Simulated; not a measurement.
**Ni: response to strain**

Ni is deformed so: equal xy, yz and zx engineering shear strains of -1 %. What stress and forces result, by LAPW, PAW and all-electron datasets made for the crystal?

Computed with an electronic-structure code (DFT PBE, scalar-relativistic, unless a step's input says otherwise).

**1. Starting point**

Symmetry: Fm-3m, No. 225, cubic system. Conventional cell: a = 3.536 Å, b = 3.536 Å, c = 3.536 Å, α = 90.00°, β = 90.00°, γ = 90.00°. Around Ni (site symmetry m-3m) lie 12 Ni at 2.50 Å.

Structure file:

```cif
data_structure
_symmetry_space_group_name_H-M 'P 1'
_symmetry_Int_Tables_number 1
_cell_length_a 2.5003
_cell_length_b 2.5003
_cell_length_c 2.5003
_cell_angle_alpha 60.000
_cell_angle_beta 60.000
_cell_angle_gamma 60.000
_cell_volume 11.05
loop_
_atom_site_label
_atom_site_type_symbol
_atom_site_fract_x
_atom_site_fract_y
_atom_site_fract_z
_atom_site_occupancy
Ni1 Ni 0.00000 0.00000 0.00000 1
```

**2. After the deformation**

Space group Fm-3m before, R-3m after.

**3. LAPW, all electrons**

File input.yaml:

```yaml
crystal:
  lattice:
    - [-0.0176795, 1.75911025, 1.75911025]
    - [1.75911025, -0.0176795, 1.75911025]
    - [1.75911025, 1.75911025, -0.0176795]
  atoms:
    - { symbol: Ni, position: [0.0, 0.0, 0.0], spin: 1.5 }
magnetization:
  spin_polarized: true
kpoints:
  mp_grid: { grid: [20, 20, 20] }
  band_path:
    path:
      - [0.0, 0.0, 0.0]
      - [0.5, 0.5, 0.5]
      - [0.2525443832, 0.5, 0.7474556168]
      - [-0.2525443832, 0.2525443832, 0.5]
      - [0.0, 0.0, 0.5]
      - [0.0, 0.0, 0.0]
      - [-0.3762721916, 0.0, 0.3762721916]
      - [0.0, 0.3762721916, 0.6237278084]
      - [0.0, 0.5, 0.5]
    npoints: 5
scf:
  occupations: { method: fermi_dirac, width: 0.05 }
hamiltonian:
  xc: pbe
  pseudopotentials: { kind: all_electron, lapw: { basis_error: 0.00025 } }
output:
  forces: true
  stress: true
  eigenvalues: true
```

Started as:

```
$ dft run input.yaml --threads 1 --pin off --max-ram 3072MiB --backend cpu --events-out ev --progress --plain --runs-dir out
```

Log:

```text
LAPW: plane waves up to 9.708 Å⁻¹, error target 2.5e-4 eV per atom; small_component_spin mean_spin; Ni in spheres of 1.244 Å, 18 of its electrons in bands, Dirac shells []
Engine: dft
Pseudopotentials: kind: all_electron
Pseudopotential: Ni, LAPW, valence charge 18, Koelling and Harmon's equation, gaussian nucleus
Functional definition: PBE
  parameter kappa = 0.804
  parameter beta = 0.06672455060314922
  exchange = pbe_x(kappa = kappa, mu = beta*pi^2/3)
  correlation = pbe_c(beta = beta)
Crystal: 1 atoms, lattice volume = 11.051 Å³
Basis set: ecut = 359.04244909374404 eV, 169 PW (Γ), exchange–correlation at level 2
Bands: 14, of which v1, the nominal top of the filled ones, is band 9 counted from 1 (8 counted from 0)
Symmetry: 12 space group operations
Space group: R-3m (ITA 166), of the structure as read, at distance tolerance 2.2e-5 Å
Magnetic group: BNS 166.97 (UNI 1327), of the structure as read, at distance tolerance 2.2e-5 Å
k-points: 781 of 8000
Non-local potential: Ni, projectors of the file, none
Initial density: superposition of atomic densities (chi_scale 0.1, normalization cell)
Starting moments: Σ|m| = 1.5 μB on 1 of 1 site
Initial wavefunctions: plane waves of lowest kinetic energy (no species holds an atomic orbital)
Functional: x = pbe(κ = 0.804, μ = 0.2195149727645171), c = pbe(β = 0.06672455060314922)
iter 1 solved again at ethr=9.13e-6 eV; its pass at ethr=1.00e-1 eV (dr2=1.64e-3 eV) is discarded
SCF iter   1: F=—  HF=-41382.874059 eV  |F-HF|=—  |Δ(HF+E_count)|=         —  Δρ=3.89e-2 (↑3.81e-2 ↓3.89e-2)  dr2=1.64e-3  dr2_m=1.49e-1  M=0.719 μB ∫|m|=0.776 μB  β_m=0.30  ethr=9.13e-6  ⟨swp⟩=4.0  Hψ=181529  notcnv=0
Mixer restart at iter 1: flushing history
preconditioner: auto → none  [metal: Δε(μ)=0.000 eV  Ē_g=16.550 eV  σ=0.050 eV  W_gap=0.00  n_scr=0 (ndim 8)  ℏωp=35.3 eV  f_vac=0.000  D(μ)=1.86/eV (n_scr^D=26)]
SCF iter   2: F=—  HF=-41382.872902 eV  |F-HF|=—  |Δ(HF+E_count)|=   1.16e-3  Δρ=2.85e-2 (↑2.83e-2 ↓2.85e-2)  dr2=6.50e-4  dr2_m=8.16e-2  M=0.689 μB ∫|m|=0.755 μB  β_m=0.65  ethr=9.13e-6  ⟨swp⟩=2.0  Hψ=58697  notcnv=0
SCF iter   3: F=—  HF=-41382.883688 eV  |F-HF|=—  |Δ(HF+E_count)|=   1.08e-2  Δρ=3.09e-3 (↑3.09e-3 ↓1.95e-3)  dr2=9.31e-4  dr2_m=1.92e-4  M=0.629 μB ∫|m|=0.721 μB  β_m=0.47  ethr=3.61e-6  ⟨swp⟩=3.0  Hψ=72793  notcnv=0
iter 4 solved again at ethr=9.67e-8 eV; its pass at ethr=3.61e-6 eV (dr2=1.74e-5 eV) is discarded
SCF iter   4: F=—  HF=-41382.864402 eV  |F-HF|=—  |Δ(HF+E_count)|=         —  Δρ=1.59e-3 (↑1.36e-3 ↓1.59e-3)  dr2=1.74e-5  dr2_m=2.16e-4  M=0.640 μB ∫|m|=0.732 μB  β_m=0.57  ethr=9.67e-8  ⟨swp⟩=2.1  Hψ=104310  notcnv=0
the basis was enlarged: its passes take 1.3 MiB over the memory plan, 2 of 2 planned eigensolver slots
SCF iter   5: F=—  HF=-41382.864237 eV  |F-HF|=—  |Δ(HF+E_count)|=   1.65e-4  Δρ=1.78e-4 (↑1.36e-4 ↓1.78e-4)  dr2=4.80e-7  dr2_m=2.24e-6  M=0.641 μB ∫|m|=0.734 μB  β_m=0.79  ethr=9.67e-8  ⟨swp⟩=2.0  Hψ=58403  notcnv=0
SCF iter   6: F=—  HF=-41382.864329 eV  |F-HF|=—  |Δ(HF+E_count)|=   9.18e-5  Δρ=7.41e-5 (↑7.41e-5 ↓6.90e-5)  dr2=9.28e-9  dr2_m=5.13e-7  M=0.640 μB ∫|m|=0.735 μB  β_m=0.85  ethr=2.67e-9  ⟨swp⟩=3.3  Hψ=67304  notcnv=0
SCF iter   7: F=—  HF=-41382.864330 eV  |F-HF|=—  |Δ(HF+E_count)|=   4.05e-7  Δρ=5.42e-6 (↑5.11e-6 ↓5.42e-6)  dr2=1.05e-10  dr2_m=2.75e-9  M=0.640 μB ∫|m|=0.735 μB  β_m=0.93  ethr=5.16e-11  ⟨swp⟩=3.0  Hψ=66180  notcnv=0
SCF iter   8: F=-41382.864330 eV  HF=-41382.864330 eV  |F-HF|=8.66e-10  |Δ(HF+E_count)|=   2.10e-8  Δρ=1.16e-6 (↑7.87e-7 ↓1.16e-6)  dr2=1.97e-11  dr2_m=8.98e-11  M=0.640 μB ∫|m|=0.735 μB  ethr=1.00e-12  ⟨swp⟩=3.2  Hψ=67163  notcnv=0
SCF 1 converged in 8 iterations: F = -41382.864330 eV  dr2 = 1.97e-11
NSCF: frozen V_eff on 41 k-points
SCF converged after 8 iterations
Magnetization: 0.6405 μB (9.3202 up, 8.6798 down)
Absolute magnetization: 0.7354 μB (∫|ρ↑−ρ↓|)
Spin contamination: 0.0075 ħ² per cell (⟨S²⟩ above its minimum at these occupations)
Per-site moments (μB) at R_I (Å): [(0.6668453070256319, 1.2439101779847597)]
Free energy (F): -41382.864330 eV
Harris-Foulkes:  -41382.864330 eV  (|F-HF|=8.66e-10)
Internal energy: -41382.850328 eV  (E = F + TS)
E sigma→0 (E₀):  -41382.857329 eV
Entropy (-TS):   -0.014002 eV (-14.002 meV/atom)
Fermi energy:    17.956431 eV
--- Per-component energies (eV) ---
  E_band       = -287.887253
  E_kinetic    = 42044.958895
  E_xc         = -1730.670151
  E_electrostatic = -81697.139072  (all electrons and nuclei)
  E_smearing   = -0.014002  (= −TS)
  E_closure    = 0.000000  (closes the sum)
  E_atoms      = -41375.755904  (free atoms, spherical and without spin; not in F)
  Σ components = -41382.864330   (vs F -41382.864330, Δ=0.00e0)
  Basis errors (estimates in eV, not in F): energy 5.6e-5 per atom: plane waves 4.7e-5 (2.4e-5 summed), levels above the bands 6.0e-201, relativity 3.9e-9, radial functions 8.4e-6, core shells 3.2e-10; eigenvalues (radial functions only) 7.0e-7; not estimated: angular momenta, meshes, grids; target (lapw.basis_error) 2.5e-4; muffin-tin radii Ni 1.244 Å
--- Forces (eV/Å), atoms counted from 1 ---
  atom   1  Ni    -0.00000000    -0.00000000     0.00000000
  max |Σ_I F_I| component: 1.13e-32 eV/Å
--- Stress (GPa, compression-positive) ---
       -2.762756       1.258134       1.258134
        1.258134      -2.762756       1.258134
        1.258134       1.258134      -2.762756
  P = ⅓ Tr σ = -2.7628 GPa (-27.628 kbar)
--- Band table (eV; the first three rows and the last of 1562) ---
  k-point 0 ↑: bands = ["-85.7059", "-45.9789", "-45.9625", "-45.9625", "8.9413", "15.4861", "15.4861", "15.5847", "16.6961", "16.6961", "41.2750", "44.8509", "44.8509", "45.6167"]
  k-point 1 ↑: bands = ["-85.7052", "-45.9804", "-45.9667", "-45.9631", "9.0375", "15.4661", "15.5059", "15.6020", "16.6874", "16.6875", "40.9313", "43.5906", "44.5978", "45.2783"]
  k-point 2 ↑: bands = ["-85.7030", "-45.9880", "-45.9759", "-45.9651", "9.3229", "15.4029", "15.5591", "15.6568", "16.6673", "16.6676", "39.3762", "42.5263", "44.0880", "44.7130"]
  k-point 780 ↓: bands = ["-84.8154", "-45.3573", "-45.1630", "-45.1630", "13.5999", "16.1635", "16.1635", "17.6708", "18.1357", "18.1357", "24.0888", "39.4681", "41.9425", "41.9425"]
```

Wall time 92 s (1 thread of Intel Xeon 6975P-C (Granite Rapids), shared host); peak memory 1.4 GiB.

Read from it: pressure -2.76 GPa; no gap; spin moments Ni 0.67 μB.

**4. PAW on the default files**

File input.yaml:

```yaml
crystal:
  lattice:
    - [-0.0176795, 1.75911025, 1.75911025]
    - [1.75911025, -0.0176795, 1.75911025]
    - [1.75911025, 1.75911025, -0.0176795]
  atoms:
    - { symbol: Ni, position: [0.0, 0.0, 0.0], spin: 1.5 }
magnetization:
  spin_polarized: true
kpoints:
  mp_grid: { grid: [20, 20, 20] }
scf:
  occupations: { method: fermi_dirac, width: 0.05 }
hamiltonian:
  xc: pbe
  pseudopotentials: { kind: paw }
output:
  forces: true
  stress: true
  eigenvalues: true
  efg: { contact_densities: true }
  write_density: true
  write_potential: true
  elf: true
  volumetric_format: npy
```

Started as:

```
$ dft run input.yaml --threads 1 --pin off --max-ram 3072MiB --backend cpu --events-out ev --progress --plain --runs-dir out
```

Log:

```text
[... 1 set-up line as earlier in the session ...]
Pseudopotentials: kind: paw
Pseudopotential: Ni, paw, valence charge 18, recommended cutoff 420 eV (normal)
[... 5 set-up lines as earlier in the session ...]
Crystal: 1 atoms, lattice volume = 11.051 Å³
Basis set: ecut = 420 eV, 205 PW (Γ), exchange–correlation on 36×36×36 points (8 copies of the dense FFT grid, shifted against one another)
Bands: 14, of which v1, the nominal top of the filled ones, is band 9 counted from 1 (8 counted from 0)
[... 2 set-up lines as earlier in the session ...]
Magnetic group: BNS 166.97 (UNI 1327), of the structure as read, at distance tolerance 2.2e-5 Å
k-points: 781 of 8000
Non-local potential: Ni, projectors of the file, l = 0: 3, l = 1: 2, l = 2: 3, l = 3: 1
PAW form: soft (Blöchl's): semilocal exchange-correlation on the pseudo side does not see the compensation charge
PAW one-centre angular grid: Ni, 590 points (default); XC on 64 Gauss nodes
[... 1 set-up line as earlier in the session ...]
Starting moments: Σ|m| = 1.5 μB on 1 of 1 site
Initial wavefunctions: pseudopotential atomic-orbital guess
[... 1 set-up line as earlier in the session ...]
SCF iter   1: F=—  HF=-5839.060668 eV  |F-HF|=—  |Δ(HF+E_count)|=         —  Δρ=1.03e-1 (↑1.03e-1 ↓3.23e-2)  dr2=6.39e-1  dr2_m=3.55e-1  M=0.911 μB ∫|m|=0.978 μB  β_m=0.30  ethr=3.10e-3  ⟨swp⟩=5.7  Hψ=115449  notcnv=0
Mixer restart at iter 1: flushing history
preconditioner: auto → none  [metal: Δε(μ)=0.001 eV  Ē_g=15.752 eV  σ=0.050 eV  W_gap=0.01  n_scr=0 (ndim 8)  ℏωp=35.3 eV  f_vac=0.000  D(μ)=1.31/eV (n_scr^D=14)]
SCF iter   2: F=—  HF=-5838.922239 eV  |F-HF|=—  |Δ(HF+E_count)|=   1.38e-1  Δρ=9.28e-2 (↑3.00e-2 ↓9.28e-2)  dr2=2.82e-1  dr2_m=3.43e-1  M=0.799 μB ∫|m|=0.868 μB  β_m=0.31  ethr=3.10e-3  ⟨swp⟩=2.6  Hψ=46286  notcnv=0  defer=544
SCF iter   3: F=—  HF=-5839.217723 eV  |F-HF|=—  |Δ(HF+E_count)|=   2.95e-1  Δρ=5.10e-2 (↑4.03e-2 ↓5.10e-2)  dr2=7.19e-3  dr2_m=2.07e-1  M=0.787 μB ∫|m|=0.863 μB  β_m=0.18  ethr=1.57e-3  ⟨swp⟩=2.6  Hψ=39677  notcnv=0  defer=544
SCF iter   4: F=—  HF=-5839.468750 eV  |F-HF|=—  |Δ(HF+E_count)|=   2.51e-1  Δρ=3.75e-2 (↑3.33e-2 ↓3.75e-2)  dr2=1.42e-3  dr2_m=1.25e-1  M=0.734 μB ∫|m|=0.815 μB  β_m=0.24  ethr=3.99e-5  ⟨swp⟩=2.3  Hψ=45936  notcnv=0  defer=610
SCF iter   5: F=—  HF=-5839.693579 eV  |F-HF|=—  |Δ(HF+E_count)|=   2.25e-1  Δρ=1.71e-2 (↑1.71e-2 ↓9.39e-3)  dr2=3.65e-3  dr2_m=1.72e-2  M=0.672 μB ∫|m|=0.762 μB  β_m=0.45  ethr=7.87e-6  ⟨swp⟩=2.4  Hψ=49638  notcnv=0  defer=630
SCF iter   6: F=—  HF=-5839.724564 eV  |F-HF|=—  |Δ(HF+E_count)|=   3.10e-2  Δρ=2.97e-3 (↑2.97e-3 ↓1.33e-3)  dr2=1.15e-3  dr2_m=7.94e-5  M=0.642 μB ∫|m|=0.734 μB  β_m=0.73  ethr=7.87e-6  ⟨swp⟩=2.3  Hψ=39967  notcnv=0  defer=630
SCF iter   7: F=—  HF=-5839.725175 eV  |F-HF|=—  |Δ(HF+E_count)|=   6.11e-4  Δρ=2.74e-3 (↑1.40e-3 ↓2.74e-3)  dr2=1.07e-3  dr2_m=5.80e-5  M=0.641 μB ∫|m|=0.734 μB  β_m=0.86  ethr=6.38e-6  ⟨swp⟩=1.0  Hψ=21868  notcnv=0  defer=630
SCF iter   8: F=—  HF=-5839.725623 eV  |F-HF|=—  |Δ(HF+E_count)|=   4.47e-4  Δρ=3.01e-4 (↑2.21e-4 ↓3.01e-4)  dr2=1.65e-5  dr2_m=2.79e-7  M=0.640 μB ∫|m|=0.733 μB  β_m=0.85  ethr=5.94e-6  ⟨swp⟩=2.3  Hψ=28511  notcnv=0  defer=643
SCF iter   9: F=—  HF=-5839.725624 eV  |F-HF|=—  |Δ(HF+E_count)|=   1.32e-6  Δρ=4.23e-5 (↑6.94e-6 ↓4.23e-5)  dr2=1.28e-7  dr2_m=3.81e-8  M=0.640 μB ∫|m|=0.733 μB  β_m=0.91  ethr=9.19e-8  ⟨swp⟩=2.4  Hψ=31763  notcnv=0  defer=645
SCF iter  10: F=—  HF=-5839.725624 eV  |F-HF|=—  |Δ(HF+E_count)|=   6.99e-8  Δρ=7.66e-6 (↑7.26e-6 ↓7.66e-6)  dr2=1.32e-8  dr2_m=3.85e-10  M=0.640 μB ∫|m|=0.734 μB  β_m=0.90  ethr=7.14e-10  ⟨swp⟩=2.1  Hψ=31656  notcnv=0  defer=645
SCF iter  11: F=-5839.725624 eV  HF=-5839.725624 eV  |F-HF|=4.32e-10  |Δ(HF+E_count)|=  9.31e-10  Δρ=3.42e-6 (↑5.79e-7 ↓3.42e-6)  dr2=6.19e-10  dr2_m=2.15e-10  M=0.640 μB ∫|m|=0.734 μB  ethr=7.31e-11  ⟨swp⟩=6.7  Hψ=116818  notcnv=0
SCF 1 converged in 11 iterations: F = -5839.725624 eV  dr2 = 6.19e-10
the search or the solves at the SCF's close seem to have found levels that the self-consistency loop had missed (the run counts 1). By its estimate they hold under 1e-12 electrons; where the run keeps them, the occupations were computed again with them
SCF converged after 11 iterations
Magnetization: 0.6401 μB (9.3200 up, 8.6800 down)
Absolute magnetization: 0.7343 μB (∫|ρ↑−ρ↓|, with the PAW one-centre terms)
Spin contamination: 0.0074 ħ² per cell (⟨S²⟩ above its minimum at these occupations)
Per-site moments (μB) at R_I (Å): [(0.6803157352807203, 1.0262259121293875)]
Free energy (F): -5839.725624 eV
Harris-Foulkes:  -5839.725624 eV  (|F-HF|=4.32e-10)
Internal energy: -5839.711529 eV  (E = F + TS)
E sigma→0 (E₀):  -5839.718577 eV
Entropy (-TS):   -0.014095 eV (-14.095 meV/atom)
Fermi energy:    17.833385 eV
--- Per-component energies (eV) ---
  E_band       = -290.086623
  E_kinetic    = 281.794444
  E_local      = -3462.889865  (includes V_loc(G=0)·N_el)
  E_nonlocal   = 635.677637
  E_hartree    = 1444.869508
  E_xc         = -84.645116
  E_vxc        = -109.138760  (∫ρ·V_xc dr)
  E_paw        = -1629.759963  (= ΣΔE_a)
  E_vpaw       = -525.271138  (= ΣTr[D̂ρ^β])
  E_aug_tail   = 0.000455  (compensation charges beyond the density's cutoff)
  E_ewald      = -3024.758629
  E_smearing   = -0.014095  (= −TS)
  E_closure    = 0.000000  (closes the sum)
  Σ components = -5839.725624   (vs F -5839.725624, Δ=0.00e0)
--- Forces (eV/Å), atoms counted from 1 ---
  atom   1  Ni     0.00000000    -0.00000000     0.00000000
  max |Σ_I F_I| component: 2.47e-32 eV/Å
--- Stress (GPa, compression-positive) ---
       -2.737088       1.263121       1.263121
        1.263121      -2.737088       1.263121
        1.263121       1.263121      -2.737088
  P = ⅓ Tr σ = -2.7371 GPa (-27.371 kbar)
--- PAW observables at the nuclei: V_zz in 10²¹ V/m², potentials from the cell's mean, atoms counted from 1 ---
  atom   1  Ni V_zz =    +0.094657   η = 0.0000   by run symmetry: allowed
            electrostatic potential = -3575.650138 V   contact ρ = 130406.907134 e/Å³   contact ρ_s (e/Å³): all electrons -1.405898, valence +0.575913
--- Band table (eV; the first three rows and the last of 1562) ---
  k-point 0 ↑: bands = ["-85.8252", "-46.1000", "-46.0834", "-46.0834", "8.8133", "15.3661", "15.3661", "15.4644", "16.5690", "16.5690", "41.1691", "44.7836", "44.7836", "45.5573"]
  k-point 1 ↑: bands = ["-85.8244", "-46.1015", "-46.0877", "-46.0840", "8.9096", "15.3463", "15.3860", "15.4817", "16.5603", "16.5604", "40.8265", "43.5073", "44.5275", "45.2068"]
  k-point 2 ↑: bands = ["-85.8223", "-46.1090", "-46.0969", "-46.0860", "9.1950", "15.2833", "15.4393", "15.5367", "16.5403", "16.5408", "39.2771", "42.4219", "44.0070", "44.6292"]
  k-point 780 ↓: bands = ["-84.9363", "-45.4802", "-45.2845", "-45.2845", "13.4719", "16.0411", "16.0411", "17.5507", "18.0119", "18.0119", "23.9619", "39.3648", "41.8930", "41.8930"]
```

Run time: 17 s. Hardware: 1 thread of Intel Xeon 6975P-C (Granite Rapids), shared host; peak memory 0.58 GiB.

Result: pressure -2.74 GPa; no gap; spin moments Ni 0.68 μB; Vzz Ni 0.09 (η = 0.00) (10²¹ V/m²).

The fields are shown in the conventional cell of this run's space group, carried over from its grid by interpolation.

Density in a lattice plane of the grid's cell (edges 2.51 and 6.06 Å, at 0.000 of the third edge), which holds Ni.

Ten even steps from '0' (0.17 e/Å³) to '9' (60.66 e/Å³):
```
4200000002
0000000000
0000000000
0000000000
0000000000
0000000000
0000000000
0000000000
0000000000
0000000000
0000000000
0000000000
0000000000
0000000000
0000000000
0000000000
0000000000
0000000000
4200000002
9510000015
```
Columns run along the first of these edges and rows up along the second, over one cell in 10 and 20 even steps from the bottom left corner. Atoms in the plane (fractional): Ni at (0.00, 0.00).

ELF in the same plane.

Ten even steps from '0' (0.17) to '9' (0.74):
```
6420010024
2100010001
0000111000
1111000111
2200000002
2100000001
2100000001
1100000001
1100000001
1111111111
1100000001
1100000001
2100000001
2100000001
2200000002
1111000111
0000111000
2100010001
6420010024
9730010037
```
Columns run along the first of these edges and rows up along the second, over one cell in 10 and 20 even steps from the bottom left corner. Atoms in the plane (fractional): Ni at (0.00, 0.00).

Both are smooth fields of the valence electrons: close to the nuclei they are not physical.

Spin density (up less down) in a lattice plane of the grid's cell (edges 2.51 and 6.06 Å, at 0.000 of the third edge), which holds Ni.

Ten even steps from '0' (-0.01 e/Å³) to '9' (2.91 e/Å³):
```
4200000002
0000000000
0000000000
0000000000
0000000000
0000000000
0000000000
0000000000
0000000000
0000000000
0000000000
0000000000
0000000000
0000000000
0000000000
0000000000
0000000000
0000000000
4200000002
9510000015
```
Columns run along the first of these edges and rows up along the second, over one cell in 10 and 20 even steps from the bottom left corner. Atoms in the plane (fractional): Ni at (0.00, 0.00).

(Continued in part 2 of 2.)
